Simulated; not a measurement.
# AlGeH (triplet): PBE, BLYP, r2SCAN, B97M-V, PBE0, B3LYP over vertical spin and charge gaps, def2-QZVPP

Aim: run AlGeH (triplet) with these functionals over vertical spin and charge gaps, and hold them against the top wave-function level at the same points.

Computed with an electronic-structure code, Gaussian basis. Level: def2-QZVPP, all electrons in the functionals.

To be run: PBE, BLYP, r2SCAN, B97M-V, PBE0, B3LYP, at charge 0, triplet; charge 0, singlet; charge 0, quintet; charge 1, doublet; charge 1, quartet.

10 further runs of the same task are left out: 1 that didn't finish, 9 set aside as unsound or not needed. Runs told in other sessions of the task aren't counted.

### Step 1. The system

The geometry is a PBE0/def2-TZVP stationary point (not a proven minimum). No spin-orbit coupling is included. The filled d shell of Ge may be among the frozen orbitals whatever the setting's name suggests.

3 atoms, charge 0, spin multiplicity 3.

Atoms are counted from 1 here; the program's logs count them from 0.

Bond lengths: Ge1–Al2 2.449 Å, Ge1–H3 1.690 Å. Angles: Al2–Ge1–H3 53.8°.

Geometry (Å):

```xyz
3
charge 0, multiplicity 3
Ge    0.00000   -0.00884    0.66665
Al    0.00000   -0.02652   -1.78200
H     0.00000    1.34713   -0.34121
```

No dispersion term is added; B97M-V holds VV10 nonlocal correlation. B3LYP takes the VWN-RPA correlation.

The geometry shown and the zero of energy belong to the point charge 0, triplet. The yardstick, RCCSD(T), and other wave-function levels (R restricted, U unrestricted, valence and pair active spaces) come from earlier runs.

### Step 2. PBE, charge 0, triplet

File in.yaml:

```yaml
crystal:
  periodic: [false, false, false]
  atoms:
    - {symbol: Ge, position_ang: [0.000000, -0.008843, 0.666646]}
    - {symbol: Al, position_ang: [0.000000, -0.026517, -1.782004]}
    - {symbol: H, position_ang: [0.000000, 1.347127, -0.341215]}
basis:
  gaussian: {orbitals: "def2-QZVPP.json"}
magnetization: {spin_polarized: true, initial_magnetization: 2}
hamiltonian: {xc: {name: PBE}}
output: {orbitals: {seedname: orbitals}}
```

Started as:

```console
> dft run in.yaml --threads 1 --pin off --events-out ev --progress --plain --max-ram 2393MiB
```

The program printed, shortened:

```text
Functional definition: PBE
  name "PBE"
  cite "Perdew, Burke & Ernzerhof, Phys. Rev. Lett. 77, 3865 (1996) doi:10.1103/PhysRevLett.77.3865"
  parent pbe
[...]
913 factors; their error is unknown
[...]
mean field -63119.18380342 eV, -2319.5872210563 hartree, gradient 3.2e-5 eV, S^2 2.007712; 0 other end points of the search recorded, 0 dependent functions left out
reference -63119.18384148 eV, -2319.5872224548 hartree; 24, 22 occupied and 165, 167 virtual orbitals, 913 factors
Total energy: -63119.18384148 eV, -2319.5872224548 hartree
```

Wall time 7 s (1 thread of Arm Neoverse V1, shared host).

From the report: ⟨S²⟩ of the determinant 2.008 (pure triplet: 2.00).

### Step 3. PBE, charge 0, singlet

in.yaml, as its differences from that of step 2:

```diff
@@ -8,3 +8,3 @@
   gaussian: {orbitals: "def2-QZVPP.json"}
-magnetization: {spin_polarized: true, initial_magnetization: 2}
+magnetization: {spin_polarized: true, initial_magnetization: 0}
 hamiltonian: {xc: {name: PBE}}
```

Launched as before.

The program printed, shortened:

```text
Functional definition: PBE
  name "PBE"
  cite "Perdew, Burke & Ernzerhof, Phys. Rev. Lett. 77, 3865 (1996) doi:10.1103/PhysRevLett.77.3865"
  parent pbe
[...]
913 factors; their error is unknown
[...]
mean field -63119.02294269 eV, -2319.5813095334 hartree, gradient 4.0e-6 eV, S^2 1.012884; 11 other end points of the search recorded, 0 dependent functions left out
reference -63119.02297890 eV, -2319.5813108642 hartree; 23, 23 occupied and 166, 166 virtual orbitals, 913 factors
Total energy: -63119.02297890 eV, -2319.5813108642 hartree
```

It took 49 s on 1 thread of Arm Neoverse V1, shared host; peak memory 0.48 GiB.

From the report: ⟨S²⟩ of the determinant 1.013 (pure singlet: 0.00). The determinant of PBE (⟨S²⟩ 1.01) is far from a pure spin state, so its energy mixes those of several spin states; that is harmless only where they are near-degenerate.

From charge 0, triplet: +15.5 kJ/mol.

### Step 4. PBE, charge 0, quintet

in.yaml, as its differences from that of step 3:

```diff
@@ -8,3 +8,3 @@
   gaussian: {orbitals: "def2-QZVPP.json"}
-magnetization: {spin_polarized: true, initial_magnetization: 0}
+magnetization: {spin_polarized: true, initial_magnetization: 4}
 hamiltonian: {xc: {name: PBE}}
```

Launched as before.

The program printed, shortened:

```text
Functional definition: PBE
  name "PBE"
  cite "Perdew, Burke & Ernzerhof, Phys. Rev. Lett. 77, 3865 (1996) doi:10.1103/PhysRevLett.77.3865"
  parent pbe
[...]
913 factors; their error is unknown
[...]
mean field -63115.49093642 eV, -2319.4515106971 hartree, gradient 5.8e-6 eV, S^2 6.002019; 7 other end points of the search recorded, 0 dependent functions left out
reference -63115.49097775 eV, -2319.4515122159 hartree; 25, 21 occupied and 164, 168 virtual orbitals, 913 factors
Total energy: -63115.49097775 eV, -2319.4515122159 hartree
```

It took 31 s on 1 thread of Arm Neoverse V1, shared host; peak memory 0.48 GiB.

From the report: ⟨S²⟩ of the determinant 6.002 (pure quintet: 6.00).

From charge 0, triplet: +356.3 kJ/mol.

### Step 5. PBE, charge 1, doublet

in.yaml, as its differences from that of step 4:

```diff
@@ -8,3 +8,4 @@
   gaussian: {orbitals: "def2-QZVPP.json"}
-magnetization: {spin_polarized: true, initial_magnetization: 4}
+total_charge: 1
+magnetization: {spin_polarized: true, initial_magnetization: 1}
 hamiltonian: {xc: {name: PBE}}
```

The command is unchanged.

The program printed, shortened:

```text
Functional definition: PBE
  name "PBE"
  cite "Perdew, Burke & Ernzerhof, Phys. Rev. Lett. 77, 3865 (1996) doi:10.1103/PhysRevLett.77.3865"
  parent pbe
[...]
913 factors; their error is unknown
[...]
mean field -63111.67860979 eV, -2319.3114102776 hartree, gradient 3.1e-6 eV, S^2 0.757839; 6 other end points of the search recorded, 0 dependent functions left out
reference -63111.67865057 eV, -2319.3114117762 hartree; 23, 22 occupied and 166, 167 virtual orbitals, 913 factors
Total energy: -63111.67865057 eV, -2319.3114117762 hartree
```

Run time: 20 s. Hardware: 1 thread of Arm Neoverse V1, shared host; peak memory 0.42 GiB.

From the report: ⟨S²⟩ of the determinant 0.758 (pure doublet: 0.75).

From charge 0, triplet: +724.1 kJ/mol.

### Step 6. PBE, charge 1, quartet

in.yaml, as its differences from that of step 5:

```diff
@@ -9,3 +9,3 @@
 total_charge: 1
-magnetization: {spin_polarized: true, initial_magnetization: 1}
+magnetization: {spin_polarized: true, initial_magnetization: 3}
 hamiltonian: {xc: {name: PBE}}
```

Same command.

The program printed, shortened:

```text
Functional definition: PBE
  name "PBE"
  cite "Perdew, Burke & Ernzerhof, Phys. Rev. Lett. 77, 3865 (1996) doi:10.1103/PhysRevLett.77.3865"
  parent pbe
[...]
913 factors; their error is unknown
[...]
mean field -63109.92211617 eV, -2319.2468603275 hartree, gradient 7.2e-5 eV, S^2 3.754351; 3 other end points of the search recorded, 0 dependent functions left out
reference -63109.92216107 eV, -2319.2468619776 hartree; 24, 21 occupied and 165, 168 virtual orbitals, 913 factors
Total energy: -63109.92216107 eV, -2319.2468619776 hartree
```

It took 11 s on 1 thread of Arm Neoverse V1, shared host.

From the report: ⟨S²⟩ of the determinant 3.754 (pure quartet: 3.75).

From charge 0, triplet: +893.6 kJ/mol.

### Step 7. BLYP, charge 0, triplet

in.yaml, as its differences from that of step 6:

```diff
@@ -8,5 +8,3 @@
   gaussian: {orbitals: "def2-QZVPP.json"}
-total_charge: 1
-magnetization: {spin_polarized: true, initial_magnetization: 3}
-hamiltonian: {xc: {name: PBE}}
-output: {orbitals: {seedname: orbitals}}
+magnetization: {spin_polarized: true, initial_magnetization: 2}
+hamiltonian: {xc: {name: BLYP}}
```

The command is unchanged.

The program printed, shortened:

```text
Functional definition: BLYP
  name "BLYP"
  cite "Becke, Phys. Rev. A 38, 3098 (1988) doi:10.1103/PhysRevA.38.3098"
  cite "Lee, Yang & Parr, Phys. Rev. B 37, 785 (1988) doi:10.1103/PhysRevB.37.785"
[...]
913 factors; their error is unknown
[...]
mean field -63133.25326955 eV, -2320.1042644000 hartree, gradient 1.5e-5 eV, S^2 2.004837; 0 other end points of the search recorded, 0 dependent functions left out
reference -63133.25352552 eV, -2320.1042738067 hartree; 24, 22 occupied and 165, 167 virtual orbitals, 913 factors
Total energy: -63133.25352552 eV, -2320.1042738067 hartree
```

Wall time 6.5 s (1 thread of Arm Neoverse V1, shared host).

From the report: ⟨S²⟩ of the determinant 2.005 (pure triplet: 2.00).

### Step 8. BLYP, charge 0, singlet

in.yaml, as its differences from that of step 7:

```diff
@@ -8,3 +8,3 @@
   gaussian: {orbitals: "def2-QZVPP.json"}
-magnetization: {spin_polarized: true, initial_magnetization: 2}
+magnetization: {spin_polarized: true, initial_magnetization: 0}
 hamiltonian: {xc: {name: BLYP}}
```

Launched as before.

The program printed, shortened:

```text
Functional definition: BLYP
  name "BLYP"
  cite "Becke, Phys. Rev. A 38, 3098 (1988) doi:10.1103/PhysRevA.38.3098"
  cite "Lee, Yang & Parr, Phys. Rev. B 37, 785 (1988) doi:10.1103/PhysRevB.37.785"
[...]
913 factors; their error is unknown
[...]
mean field -63133.12978078 eV, -2320.0997262713 hartree, gradient 2.0e-6 eV, S^2 1.008344; 11 other end points of the search recorded, 0 dependent functions left out
reference -63133.13003551 eV, -2320.0997356326 hartree; 23, 23 occupied and 166, 166 virtual orbitals, 913 factors
Total energy: -63133.13003551 eV, -2320.0997356326 hartree
```

It took 60 s on 1 thread of Arm Neoverse V1, shared host; peak memory 0.48 GiB.

From the report: ⟨S²⟩ of the determinant 1.008 (pure singlet: 0.00). The determinant of BLYP (⟨S²⟩ 1.01) is far from a pure spin state, so its energy mixes those of several spin states; that is harmless only where they are near-degenerate.

From charge 0, triplet: +11.9 kJ/mol.

### Step 9. BLYP, charge 0, quintet

in.yaml, as its differences from that of step 8:

```diff
@@ -8,3 +8,3 @@
   gaussian: {orbitals: "def2-QZVPP.json"}
-magnetization: {spin_polarized: true, initial_magnetization: 0}
+magnetization: {spin_polarized: true, initial_magnetization: 4}
 hamiltonian: {xc: {name: BLYP}}
```

Launched as before.

The program printed, shortened:

```text
Functional definition: BLYP
  name "BLYP"
  cite "Becke, Phys. Rev. A 38, 3098 (1988) doi:10.1103/PhysRevA.38.3098"
  cite "Lee, Yang & Parr, Phys. Rev. B 37, 785 (1988) doi:10.1103/PhysRevB.37.785"
[...]
913 factors; their error is unknown
[...]
mean field -63129.27631872 eV, -2319.9581141524 hartree, gradient 9.3e-7 eV, S^2 6.001772; 9 other end points of the search recorded, 0 dependent functions left out
reference -63129.27657255 eV, -2319.9581234806 hartree; 25, 21 occupied and 164, 168 virtual orbitals, 913 factors
Total energy: -63129.27657255 eV, -2319.9581234806 hartree
```

Run time: 35 s. Hardware: 1 thread of Arm Neoverse V1, shared host; peak memory 0.48 GiB.

From the report: ⟨S²⟩ of the determinant 6.002 (pure quintet: 6.00).

From charge 0, triplet: +383.7 kJ/mol.

### Step 10. BLYP, charge 1, doublet

in.yaml, as its differences from that of step 9:

```diff
@@ -8,3 +8,4 @@
   gaussian: {orbitals: "def2-QZVPP.json"}
-magnetization: {spin_polarized: true, initial_magnetization: 4}
+total_charge: 1
+magnetization: {spin_polarized: true, initial_magnetization: 1}
 hamiltonian: {xc: {name: BLYP}}
```

The command is unchanged.

The program printed, shortened:

```text
Functional definition: BLYP
  name "BLYP"
  cite "Becke, Phys. Rev. A 38, 3098 (1988) doi:10.1103/PhysRevA.38.3098"
  cite "Lee, Yang & Parr, Phys. Rev. B 37, 785 (1988) doi:10.1103/PhysRevB.37.785"
[...]
913 factors; their error is unknown
[...]
mean field -63125.97184012 eV, -2319.8366768037 hartree, gradient 7.2e-6 eV, S^2 0.753728; 4 other end points of the search recorded, 0 dependent functions left out
reference -63125.97211637 eV, -2319.8366869558 hartree; 23, 22 occupied and 166, 167 virtual orbitals, 913 factors
Total energy: -63125.97211637 eV, -2319.8366869558 hartree
```

Wall time 24 s (1 thread of Arm Neoverse V1, shared host); peak memory 0.42 GiB.

From the report: ⟨S²⟩ of the determinant 0.754 (pure doublet: 0.75).

From charge 0, triplet: +702.5 kJ/mol.

### Step 11. BLYP, charge 1, quartet

in.yaml, as its differences from that of step 10:

```diff
@@ -9,3 +9,3 @@
 total_charge: 1
-magnetization: {spin_polarized: true, initial_magnetization: 1}
+magnetization: {spin_polarized: true, initial_magnetization: 3}
 hamiltonian: {xc: {name: BLYP}}
```

Same command.

The program printed, shortened:

```text
Functional definition: BLYP
  name "BLYP"
  cite "Becke, Phys. Rev. A 38, 3098 (1988) doi:10.1103/PhysRevA.38.3098"
  cite "Lee, Yang & Parr, Phys. Rev. B 37, 785 (1988) doi:10.1103/PhysRevB.37.785"
[...]
913 factors; their error is unknown
[...]
mean field -63124.01282074 eV, -2319.7646841695 hartree, gradient 2.1e-5 eV, S^2 3.754015; 3 other end points of the search recorded, 0 dependent functions left out
reference -63124.01309810 eV, -2319.7646943625 hartree; 24, 21 occupied and 165, 168 virtual orbitals, 913 factors
Total energy: -63124.01309810 eV, -2319.7646943625 hartree
```

It took 13 s on 1 thread of Arm Neoverse V1, shared host.

From the report: ⟨S²⟩ of the determinant 3.754 (pure quartet: 3.75).

From charge 0, triplet: +891.6 kJ/mol.

### Step 12. r2SCAN, charge 0, triplet

in.yaml, as its differences from that of step 11:

```diff
@@ -8,4 +8,3 @@
   gaussian: {orbitals: "def2-QZVPP.json"}
-total_charge: 1
-magnetization: {spin_polarized: true, initial_magnetization: 3}
-hamiltonian: {xc: {name: BLYP}}
+magnetization: {spin_polarized: true, initial_magnetization: 2}
+hamiltonian: {xc: {name: r2SCAN}}
```

Launched as before.

The program printed, shortened:

```text
Functional definition: r2SCAN
  name "r2SCAN"
  cite "Furness, Kaplan, Ning, Perdew & Sun, J. Phys. Chem. Lett. 11, 8208 (2020) doi:10.1021/acs.jpclett.0c02405"
  cite "Furness, Kaplan, Ning, Perdew & Sun, J. Phys. Chem. Lett. 11, 9248 (2020) doi:10.1021/acs.jpclett.0c03077"
  parent r2scan
[...]
913 factors; their error is unknown
[...]
mean field -63130.20507035 eV, -2319.9922451455 hartree, gradient 4.0e-5 eV, S^2 2.020457; 0 other end points of the search recorded, 0 dependent functions left out
reference -63130.20508910 eV, -2319.9922458343 hartree; 24, 22 occupied and 165, 167 virtual orbitals, 913 factors
Total energy: -63130.20508910 eV, -2319.9922458343 hartree
```

Run time: 17 s. Hardware: 1 thread of Arm Neoverse V1, shared host; peak memory 0.27 GiB.

From the report: ⟨S²⟩ of the determinant 2.020 (pure triplet: 2.00).

### Step 13. r2SCAN, charge 0, singlet

in.yaml, as its differences from that of step 12:

```diff
@@ -8,3 +8,3 @@
   gaussian: {orbitals: "def2-QZVPP.json"}
-magnetization: {spin_polarized: true, initial_magnetization: 2}
+magnetization: {spin_polarized: true, initial_magnetization: 0}
 hamiltonian: {xc: {name: r2SCAN}}
```

Same command.

The program printed, shortened:

```text
Functional definition: r2SCAN
  name "r2SCAN"
  cite "Furness, Kaplan, Ning, Perdew & Sun, J. Phys. Chem. Lett. 11, 8208 (2020) doi:10.1021/acs.jpclett.0c02405"
  cite "Furness, Kaplan, Ning, Perdew & Sun, J. Phys. Chem. Lett. 11, 9248 (2020) doi:10.1021/acs.jpclett.0c03077"
  parent r2scan
[...]
913 factors; their error is unknown
[...]
mean field -63130.09944584 eV, -2319.9883635162 hartree, gradient 4.2e-6 eV, S^2 1.032069; 11 other end points of the search recorded, 0 dependent functions left out
reference -63130.09946470 eV, -2319.9883642093 hartree; 23, 23 occupied and 166, 166 virtual orbitals, 913 factors
Total energy: -63130.09946470 eV, -2319.9883642093 hartree
```

Run time: 2.7 min. Hardware: 1 thread of Arm Neoverse V1, shared host; peak memory 0.54 GiB.

From the report: ⟨S²⟩ of the determinant 1.032 (pure singlet: 0.00). The determinant of r2SCAN (⟨S²⟩ 1.03) is far from a pure spin state, so its energy mixes those of several spin states; that is harmless only where they are near-degenerate.

From charge 0, triplet: +10.2 kJ/mol.

### Step 14. r2SCAN, charge 0, quintet

in.yaml, as its differences from that of step 13:

```diff
@@ -8,3 +8,3 @@
   gaussian: {orbitals: "def2-QZVPP.json"}
-magnetization: {spin_polarized: true, initial_magnetization: 0}
+magnetization: {spin_polarized: true, initial_magnetization: 4}
 hamiltonian: {xc: {name: r2SCAN}}
```

The command is unchanged.

The program printed, shortened:

```text
Functional definition: r2SCAN
  name "r2SCAN"
  cite "Furness, Kaplan, Ning, Perdew & Sun, J. Phys. Chem. Lett. 11, 8208 (2020) doi:10.1021/acs.jpclett.0c02405"
  cite "Furness, Kaplan, Ning, Perdew & Sun, J. Phys. Chem. Lett. 11, 9248 (2020) doi:10.1021/acs.jpclett.0c03077"
  parent r2scan
[...]
913 factors; their error is unknown
[...]
mean field -63126.73090205 eV, -2319.8645718153 hartree, gradient 7.5e-6 eV, S^2 6.005213; 5 other end points of the search recorded, 0 dependent functions left out
reference -63126.73092289 eV, -2319.8645725811 hartree; 25, 21 occupied and 164, 168 virtual orbitals, 913 factors
Total energy: -63126.73092289 eV, -2319.8645725811 hartree
```

It took 68 s on 1 thread of Arm Neoverse V1, shared host; peak memory 0.47 GiB.

From the report: ⟨S²⟩ of the determinant 6.005 (pure quintet: 6.00).

From charge 0, triplet: +335.2 kJ/mol.

### Step 15. r2SCAN, charge 1, doublet

in.yaml, as its differences from that of step 14:

```diff
@@ -8,3 +8,4 @@
   gaussian: {orbitals: "def2-QZVPP.json"}
-magnetization: {spin_polarized: true, initial_magnetization: 4}
+total_charge: 1
+magnetization: {spin_polarized: true, initial_magnetization: 1}
 hamiltonian: {xc: {name: r2SCAN}}
```

Launched as before.

The program printed, shortened:

```text
Functional definition: r2SCAN
  name "r2SCAN"
  cite "Furness, Kaplan, Ning, Perdew & Sun, J. Phys. Chem. Lett. 11, 8208 (2020) doi:10.1021/acs.jpclett.0c02405"
  cite "Furness, Kaplan, Ning, Perdew & Sun, J. Phys. Chem. Lett. 11, 9248 (2020) doi:10.1021/acs.jpclett.0c03077"
  parent r2scan
[...]
913 factors; their error is unknown
[...]
mean field -63122.54039393 eV, -2319.7105734822 hartree, gradient 1.1e-5 eV, S^2 0.768319; 6 other end points of the search recorded, 0 dependent functions left out
reference -63122.54041065 eV, -2319.7105740966 hartree; 23, 22 occupied and 166, 167 virtual orbitals, 913 factors
Total energy: -63122.54041065 eV, -2319.7105740966 hartree
```

Wall time 50 s (1 thread of Arm Neoverse V1, shared host); peak memory 0.47 GiB.

From the report: ⟨S²⟩ of the determinant 0.768 (pure doublet: 0.75).

From charge 0, triplet: +739.5 kJ/mol.

### Step 16. r2SCAN, charge 1, quartet

in.yaml, as its differences from that of step 15:

```diff
@@ -9,3 +9,3 @@
 total_charge: 1
-magnetization: {spin_polarized: true, initial_magnetization: 1}
+magnetization: {spin_polarized: true, initial_magnetization: 3}
 hamiltonian: {xc: {name: r2SCAN}}
```

Launched as before.

The program printed, shortened:

```text
Functional definition: r2SCAN
  name "r2SCAN"
  cite "Furness, Kaplan, Ning, Perdew & Sun, J. Phys. Chem. Lett. 11, 8208 (2020) doi:10.1021/acs.jpclett.0c02405"
  cite "Furness, Kaplan, Ning, Perdew & Sun, J. Phys. Chem. Lett. 11, 9248 (2020) doi:10.1021/acs.jpclett.0c03077"
  parent r2scan
[...]
913 factors; their error is unknown
[...]
mean field -63121.06484574 eV, -2319.6563480867 hartree, gradient 1.9e-5 eV, S^2 3.760368; 3 other end points of the search recorded, 0 dependent functions left out
reference -63121.06486306 eV, -2319.6563487230 hartree; 24, 21 occupied and 165, 168 virtual orbitals, 913 factors
Total energy: -63121.06486306 eV, -2319.6563487230 hartree
```

It took 30 s on 1 thread of Arm Neoverse V1, shared host; peak memory 0.27 GiB.

From the report: ⟨S²⟩ of the determinant 3.760 (pure quartet: 3.75).

From charge 0, triplet: +881.9 kJ/mol.

### Step 17. B97M-V, charge 0, triplet

in.yaml, as its differences from that of step 16:

```diff
@@ -8,4 +8,3 @@
   gaussian: {orbitals: "def2-QZVPP.json"}
-total_charge: 1
-magnetization: {spin_polarized: true, initial_magnetization: 3}
-hamiltonian: {xc: {name: r2SCAN}}
+magnetization: {spin_polarized: true, initial_magnetization: 2}
+hamiltonian: {xc: {name: B97M-V}}
```

Same command.

The program printed, shortened:

```text
Functional definition: B97M-V
  name "B97M-V"
  cite "Mardirossian & Head-Gordon, J. Chem. Phys. 142, 074111 (2015) doi:10.1063/1.4907719"
  cite "Becke, J. Chem. Phys. 107, 8554 (1997) doi:10.1063/1.475007"
  cite "Vydrov & Van Voorhis, J. Chem. Phys. 133, 244103 (2010) doi:10.1063/1.3521275"
  # Of w^i u^j: cxij and so on, Table III.
[...]
  gx(w, u) = cx00 + cx01*u + cx02*u^2 + (cx10 + cx11*u)*w
[...]
  gos(w, u) = cos00 + cos01*u + cos03*u^3 + cos10*w + cos32*w^3*u^2
[...]
      + integral(e_c_pw_mod_opposite_spin*gos(b97_w_opposite, b97_u_opposite)) + vv10(b, c)
913 factors; their error is unknown
[...]
mean field -63118.85599729 eV, -2319.5751744032 hartree, gradient 4.8e-5 eV, S^2 2.012097; 0 other end points of the search recorded, 0 dependent functions left out
reference -63118.85605270 eV, -2319.5751764395 hartree; 24, 22 occupied and 165, 167 virtual orbitals, 913 factors
Total energy: -63118.85605270 eV, -2319.5751764395 hartree
```

It took 24 s on 1 thread of Arm Neoverse V1, shared host; peak memory 0.34 GiB.

From the report: ⟨S²⟩ of the determinant 2.012 (pure triplet: 2.00).

### Step 18. B97M-V, charge 0, singlet

in.yaml, as its differences from that of step 17:

```diff
@@ -8,3 +8,3 @@
   gaussian: {orbitals: "def2-QZVPP.json"}
-magnetization: {spin_polarized: true, initial_magnetization: 2}
+magnetization: {spin_polarized: true, initial_magnetization: 0}
 hamiltonian: {xc: {name: B97M-V}}
```

Same command.

The program printed, shortened:

```text
Functional definition: B97M-V
  name "B97M-V"
  cite "Mardirossian & Head-Gordon, J. Chem. Phys. 142, 074111 (2015) doi:10.1063/1.4907719"
  cite "Becke, J. Chem. Phys. 107, 8554 (1997) doi:10.1063/1.475007"
  cite "Vydrov & Van Voorhis, J. Chem. Phys. 133, 244103 (2010) doi:10.1063/1.3521275"
  # Of w^i u^j: cxij and so on, Table III.
[...]
  gx(w, u) = cx00 + cx01*u + cx02*u^2 + (cx10 + cx11*u)*w
[...]
  gos(w, u) = cos00 + cos01*u + cos03*u^3 + cos10*w + cos32*w^3*u^2
[...]
      + integral(e_c_pw_mod_opposite_spin*gos(b97_w_opposite, b97_u_opposite)) + vv10(b, c)
913 factors; their error is unknown
[...]
mean field -63118.68699921 eV, -2319.5689638384 hartree, gradient 5.2e-6 eV, S^2 1.015988; 12 other end points of the search recorded, 0 dependent functions left out
reference -63118.68705239 eV, -2319.5689657927 hartree; 23, 23 occupied and 166, 166 virtual orbitals, 913 factors
Total energy: -63118.68705239 eV, -2319.5689657927 hartree
```

Wall time 3.7 min (1 thread of Arm Neoverse V1, shared host); peak memory 0.62 GiB.

From the report: ⟨S²⟩ of the determinant 1.016 (pure singlet: 0.00). The determinant of B97M-V (⟨S²⟩ 1.02) is far from a pure spin state, so its energy mixes those of several spin states; that is harmless only where they are near-degenerate.

From charge 0, triplet: +16.3 kJ/mol.

[end of part 1 of 2]
